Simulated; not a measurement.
Program: an electronic-structure code.

input.yaml

```yaml
crystal:
  lattice:
    - [-5.875468, -5.773994, 0.0]
    - [5.641501, -5.773994, 0.0]
    - [0.036959, 0.076419, 8.19994]
  atoms:
    - { symbol: Cu, position: [0.23427646, 0.25055583, 0.03073974] }
    - { symbol: Cu, position: [0.23711022, 0.72332403, 0.02023994] }
    - { symbol: Cu, position: [0.27279172, 0.27277712, 0.52836614] }
    - { symbol: Cu, position: [0.21757661, 0.77002241, 0.52995558] }
    - { symbol: Ag, position: [0.02761062, 0.42740702, 0.7785606] }
    - { symbol: Ag, position: [0.96360689, 0.59415016, 0.24549246] }
    - { symbol: Ag, position: [0.49441132, 0.59078889, 0.68266373] }
    - { symbol: Ag, position: [0.5005297, 0.42521449, 0.20538326] }
    - { symbol: F, position: [0.75526131, 0.46775087, 0.99938931] }
    - { symbol: F, position: [0.25496335, 0.48294878, -0.02502944] }
    - { symbol: F, position: [0.99847018, 0.72494234, -0.04097828] }
    - { symbol: F, position: [-0.00624625, 0.23738949, 1.00416741] }
    - { symbol: F, position: [0.70721701, 0.47513813, 0.54074511] }
    - { symbol: F, position: [0.23782527, 0.5397162, 0.59724402] }
    - { symbol: F, position: [-0.02118712, 0.72838138, 0.50439879] }
    - { symbol: F, position: [1.05535285, 0.28557833, 0.54992732] }
    - { symbol: F, position: [0.24742114, 0.22473744, 0.76544563] }
    - { symbol: F, position: [0.74588057, 0.70942941, 0.23537397] }
    - { symbol: F, position: [0.27039807, 0.80343954, 0.77334615] }
    - { symbol: F, position: [0.74814293, 0.26026278, 0.26009718] }
    - { symbol: Cu, position: [0.75224159, 0.72596564, -0.00665338] }
    - { symbol: Cu, position: [0.76888348, 0.20881262, -0.00714509] }
    - { symbol: Cu, position: [0.76264059, 0.74656297, 0.5172807] }
    - { symbol: Cu, position: [0.74135157, 0.24223326, 0.50231051] }
    - { symbol: Ag, position: [0.49269817, 0.0578658, 0.25559739] }
    - { symbol: Ag, position: [0.02010513, 1.01728623, 0.73505417] }
    - { symbol: Ag, position: [1.00024496, -0.01695798, 0.22616464] }
    - { symbol: F, position: [0.22376116, 0.03186285, 1.05244285] }
    - { symbol: F, position: [0.77748688, 0.98711898, -0.00753034] }
    - { symbol: F, position: [0.53642343, 0.22237879, 0.02352056] }
    - { symbol: F, position: [0.50508812, 0.67501781, 1.04446432] }
    - { symbol: F, position: [0.18030019, 0.98670992, 0.44946437] }
    - { symbol: F, position: [0.7951128, -0.00346621, 0.51052799] }
    - { symbol: F, position: [0.46554483, 0.17837666, 0.47526611] }
    - { symbol: F, position: [0.53666587, 0.80131733, 0.50897251] }
    - { symbol: F, position: [0.71807155, 0.72643099, 0.77154758] }
    - { symbol: F, position: [0.27333585, 0.29623315, 0.31517595] }
    - { symbol: F, position: [0.7644717, 0.19803316, 0.73674174] }
    - { symbol: F, position: [0.22448609, 0.71383647, 0.25815824] }
basis:
  ecutwfc: 420.0
kpoints:
  mp_grid: { grid: [1, 1, 1] }
hamiltonian:
  xc: lda
scf:
  occupations: { method: fermi_dirac, width: 0.05 }
  lower_state_search: "off"
  max_iter: 66
md:
  timestep: 2
  n_steps: 25
  ensemble: nve
  temperature: 1560.0
  initial_velocities: maxwell_boltzmann
  seed: 248658
  temperature_schedule: [{ n_steps: 10, end_temperature: 100.0 }]
```

Command:

```bash
$ dft run input.yaml --threads 2 --pin off --max-ram 5120MiB --backend cpu --events-out ev --progress --plain --runs-dir out
```

**Question.** Does this input run?

**Answer.** The program refused the input.

```
Error: invalid value for `md.temperature_schedule`: only applies to ensemble: nvt_langevin, nvt_nose_hoover or npt_langevin, whose set-point it moves — drop it or switch ensemble
```

Time and hardware: the LDA dynamics run behind this (39 atoms in its input) lasted 0.14 s of wall time on 2 threads of Arm Neoverse V1, with a peak memory of 0.1 GiB. The host was shared, and the program was a development build.
